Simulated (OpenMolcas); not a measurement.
# Au⁵⁺ among point charges: CASSCF and CASPT2 levels and susceptibility, part 2 of 2

Aim: the splitting of the states of Au⁵⁺ in the field of 3 point charges, its lowest levels with spin-orbit coupling and its magnetic susceptibility.

OpenMolcas 26.06; ANO-RCC-VDZP, DKH2, active space 6 electrons in 5 orbitals (5d), orbitals: per spin and parity. Surroundings: 3 point charges of -2 e arranged as a planar triangle (D3h), 2.14 Å from the ion. The steps go on from the part before.

**7. CASPT2: IPEA 0.25, imaginary shift 0.1 (closed shells correlated: 4f 5s 5p)**

a.inp

```
>>> COPY JOB001 $Project.JobIph
&CASPT2
Multistate=5 1 2 3 4 5
NoMult
Frozen=23
IPEA=0.25
Imaginary=0.1
MaxIter=60
WThr=0.0 0.3 0.05
PrWF=0.5
NoMix
>>> COPY JOB002 $Project.JobIph
&CASPT2
Multistate=45 1 2 3 4 5 6 7 8 9 10 11 12 13 14 15 16 17 18 19 20 21 22
23 24 25 26 27 28 29 30 31 32 33 34 35 36 37 38 39 40 41 42 43 44 45
NoMult
Frozen=23
IPEA=0.25
Imaginary=0.1
MaxIter=60
WThr=0.0 0.3 0.05
PrWF=0.5
NoMix
>>> COPY JOB003 $Project.JobIph
&CASPT2
Multistate=50 1 2 3 4 5 6 7 8 9 10 11 12 13 14 15 16 17 18 19 20 21 22
23 24 25 26 27 28 29 30 31 32 33 34 35 36 37 38 39 40 41 42 43 44 45 46
47 48 49 50
NoMult
Frozen=23
IPEA=0.25
Imaginary=0.1
MaxIter=60
WThr=0.0 0.3 0.05
PrWF=0.5
NoMix
```

Output, cut to the lines that bear on the results:

```text
[...]
      Active orbitals                            5
[...]
      E2 (Variational):          -0.2124249389
      Total energy:          -18995.3216069110
[...]
::    CASPT2 Root  1     Total energy: -18995.32160691
::    CASPT2 Root  2     Total energy: -18995.31218012
[...]
::    CASPT2 Root 27     Total energy: -18995.12958041
::    CASPT2 Root 28     Total energy: -18995.13337867
::    CASPT2 Root 29     Total energy: -18995.13337926
::    CASPT2 Root 30     Total energy: -18995.10414489
```

This run took 21 s in all on 1 thread of Arm Neoverse V1, shared host.

SS-CASPT2: lowest energy less the reference's lowest, -0.2124 hartree; reference weights 0.955 to 0.964.

Spin-free states, with their symmetry labels:

| state | degeneracy | E (cm-1) | free-ion L (%) |
| --- | --- | --- | --- |
| 5A1 | 1 | 0 | D (100) |
| 5E | 2 | 2069 | D (100) |
| 5E | 2 | 11106 | D (100) |
| 3A1 | 1 | 20482 | H (62) |
| 3A2 | 1 | 20487 | H (63) |
| 3E | 2 | 20768 | G (41) |
| 3E | 2 | 21542 | H (79) |
| 3E | 2 | 21924 | H (100) |
| 3E | 2 | 22099 | G (39) |
| 3A2 | 1 | 23361 | F (49) |
| 3E | 2 | 23529 | H (48) |
| 3E | 2 | 23605 | F (55) |
| 3E | 2 | 24536 | P (76) |
| 3A2 | 1 | 24887 | P (46) |
| 3A2 | 1 | 26224 | F (94) |
| 3A1 | 1 | 26224 | G (82) |
| 3A1 | 1 | 26240 | F (94) |
| 3A2 | 1 | 28880 | P (48) |
| singlet | 2 | 30018 | I (100) |
| 1A1 | 1 | 30914 | G (75) |
| 3E | 2 | 31499 | F (35) |
| 1E | 2 | 31548 | G (70) |
| 1E | 2 | 32100 | I (100) |
| 1E | 2 | 32278 | G (46) |

With spin-orbit coupling:

```json
{"E (cm-1)": "0", "Degeneracy": "1", "Label": "A1", "2S+1": "5", "g": ""}
{"E (cm-1)": "430", "Degeneracy": "2", "Label": "E", "2S+1": "5", "g": "0.00 0.00 3.05"}
{"E (cm-1)": "1660", "Degeneracy": "2", "Label": "E", "2S+1": "5", "g": "0.00 0.00 6.07"}
{"E (cm-1)": "4010", "Degeneracy": "2", "Label": "", "2S+1": "5", "g": "0.00 0.00 9.13"}
{"E (cm-1)": "8200", "Degeneracy": "2", "Label": "E", "2S+1": "5", "g": "0.00 0.00 6.69"}
{"E (cm-1)": "9280", "Degeneracy": "2", "Label": "E", "2S+1": "5", "g": "0.00 0.00 11.23"}
{"E (cm-1)": "10610", "Degeneracy": "2", "Label": "E", "2S+1": "5", "g": "0.00 0.00 4.38"}
{"E (cm-1)": "10840", "Degeneracy": "1", "Label": "A1", "2S+1": "5", "g": ""}
{"E (cm-1)": "12170", "Degeneracy": "1", "Label": "A2", "2S+1": "5", "g": ""}
{"E (cm-1)": "12810", "Degeneracy": "2", "Label": "E", "2S+1": "5", "g": "0.00 0.00 2.92"}
{"E (cm-1)": "16670", "Degeneracy": "1", "Label": "A1", "2S+1": "5", "g": ""}
{"E (cm-1)": "16670", "Degeneracy": "1", "Label": "A2", "2S+1": "5", "g": ""}
{"E (cm-1)": "16750", "Degeneracy": "2", "Label": "E", "2S+1": "5", "g": "0.00 0.00 4.63"}
{"E (cm-1)": "19240", "Degeneracy": "2", "Label": "E", "2S+1": "5", "g": "0.00 0.00 1.79"}
{"E (cm-1)": "19290", "Degeneracy": "1", "Label": "A1", "2S+1": "3", "g": ""}
{"E (cm-1)": "20600", "Degeneracy": "2", "Label": "E", "2S+1": "3", "g": "0.00 0.00 1.39"}
{"E (cm-1)": "21120", "Degeneracy": "2", "Label": "E", "2S+1": "3", "g": "0.00 0.00 3.55"}
{"E (cm-1)": "21240", "Degeneracy": "1", "Label": "A1", "2S+1": "3", "g": ""}
{"E (cm-1)": "23510", "Degeneracy": "1", "Label": "A2", "2S+1": "3", "g": ""}
{"E (cm-1)": "23510", "Degeneracy": "1", "Label": "A1", "2S+1": "3", "g": ""}
{"E (cm-1)": "23520", "Degeneracy": "1", "Label": "A2", "2S+1": "5", "g": ""}
{"E (cm-1)": "25240", "Degeneracy": "2", "Label": "E", "2S+1": "3", "g": "0.00 0.00 8.05"}
{"E (cm-1)": "25980", "Degeneracy": "1", "Label": "A2", "2S+1": "3", "g": ""}
{"E (cm-1)": "26810", "Degeneracy": "2", "Label": "E", "2S+1": "3", "g": "0.00 0.00 2.35"}
```

Powder χT (cm³ K/mol): 0.03 at 2 K, 0.08 at 5 K, 0.16 at 10 K, 0.32 at 20 K, 0.80 at 50 K, 1.59 at 100 K, 2.30 at 150 K, 2.86 at 200 K, 3.26 at 250 K, 3.54 at 300 K.

**8. The methods side by side**

A. CASSCF
B. SS-CASPT2, IPEA 0.25, imaginary shift 0.1 (closed shells correlated: 4f 5s 5p)

| method | ground state | first state of that spin (cm-1) | first gap with spin-orbit (cm-1) | χT at 300 K |
| --- | --- | --- | --- | --- |
| A | 5A1 | 5E 2009 | 381.8 | 3.75 |
| B | 5A1 | 5E 2069 | 431.0 | 3.54 |

**9. What came out**

The summary covers parts 1 to 2.

| quantity | value |
| --- | --- |
| method | SS-CASPT2, IPEA 0.25, imaginary shift 0.1 (closed shells correlated: 4f 5s 5p) |
| spin-free ground state | 5A1, 1-fold in its orbital part |
| first state of the same spin within the active space | 5E at 2070 cm⁻¹ |
| lowest level | 1-fold A1 |
| next level | 431.0 cm⁻¹ |
| χT at 300 K | 3.54 cm³ K/mol |
| effective moment at 300 K | 5.32 μB |

Cost by method:

| method | time of its own steps | time with the reference |
| --- | --- | --- |
| A. CASSCF | 26 s | 26 s |
| B. SS-CASPT2, IPEA 0.25, imaginary shift 0.1, +4f 5s 5p | 21 s | 47 s |

Times are of one thread on a shared host.

What this shows: The spin-free ground state (5A1) comes to 100 % from free-ion D terms and keeps the highest spin of the shell. χT at 300 K is 3.54, against 3.01 cm³ K/mol for the spin alone, so orbital moment adds to it. An active space of the d shell alone favours high spin; real ions in strong fields can be low spin. CASPT2 does not keep the components of a term degenerate, and the means are used. The field of point charges can differ much from that of real complexes. With metal d orbitals alone active, the gaps between spin states are rough; where two lie within a few thousand cm-1, their order is open. This is an electrostatic model: the charges have no orbitals.
